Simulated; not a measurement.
**BiSb under changes of volume**

One of the cells (34.126 Å³/atom); the others are scaled copies at fixed shape and fractional positions:

```
Bi Sb
1.0
     2.22630    1.28535    3.97515
    -2.22630    1.28535    3.97515
     0.00000   -2.57070    3.97515
Bi Sb
1 1
Direct
  0.23197 0.23197 0.23197
  0.76803 0.76803 0.76803
```

The cell comes from a database or a generator and needn't be the stable form of this composition.

```yaml
Program: an electronic-structure code
Functional: PBE
Potentials_or_basis: built-in PAW
Cutoff: "420 eV (not typed: the program's choice for these potentials)"
k_mesh: 7 × 7 × 7
Occupations: fermi-dirac, width 0.05 eV
Spin: no spin polarisation
```

```csv
volume (Å³/atom),energy over the lowest point (meV/atom),pressure (GPa),gap on the mesh (eV),largest force (eV/Å)
32.078,?,?,?,?
32.761,16.69,3.0,0.30,0.349
33.443,6.56,1.8,0.29,0.236
34.126,1.16,0.8,0.28,0.129
34.808,0.00,-0.2,0.28,0.030
35.491,2.64,-1.0,0.27,0.063
36.173,8.67,-1.8,0.27,0.150
```

Q: What does the run at 32.078 Å³/atom give?

A: Energy over the lowest point 32.11 meV/atom; pressure 4.3 GPa; gap on the mesh 0.30 eV; largest force 0.471 eV/Å.

Worked out: A Birch-Murnaghan fit of order 3 (a polynomial in V^(-2/3)) to the other rows has its minimum at 34.66 Å³/atom with B0 = V·E''(V) = 46 GPa and B' = 4.6 at fixed shape and positions, which overstates the stiffness. It gives 32.14 meV/atom at 32.078 Å³/atom, against the run's 32.11, and -dE/dV = 4.3 GPa, against 4.3. A straight line through the other rows of the gap, of slope -0.304 eV per unit of ln V, extrapolates to 0.30 eV, against the run's 0.30.

Energies are extrapolated to zero smearing.

Caveats: odd divisions of the mesh miss points on the zone boundary, where band edges often lie, so the gap on the mesh can be too wide; spin-orbit coupling is left out, which as a rule narrows the gap of such compounds by several tenths of an eV.

A mesh can miss the band edges.

Cost: 7 timed runs behind this (PBE single point; inputs of 2 atoms) took 2.4 to 3.6 s of wall time each (median 2.6 s), on 2 threads of Arm Neoverse V2. Launch command: `dft run input.yaml --threads 2 --pin off --max-ram 5120MiB --backend cpu --events-out ev --progress --plain --runs-dir out`. The hosts were shared with other jobs. The program was a development build.
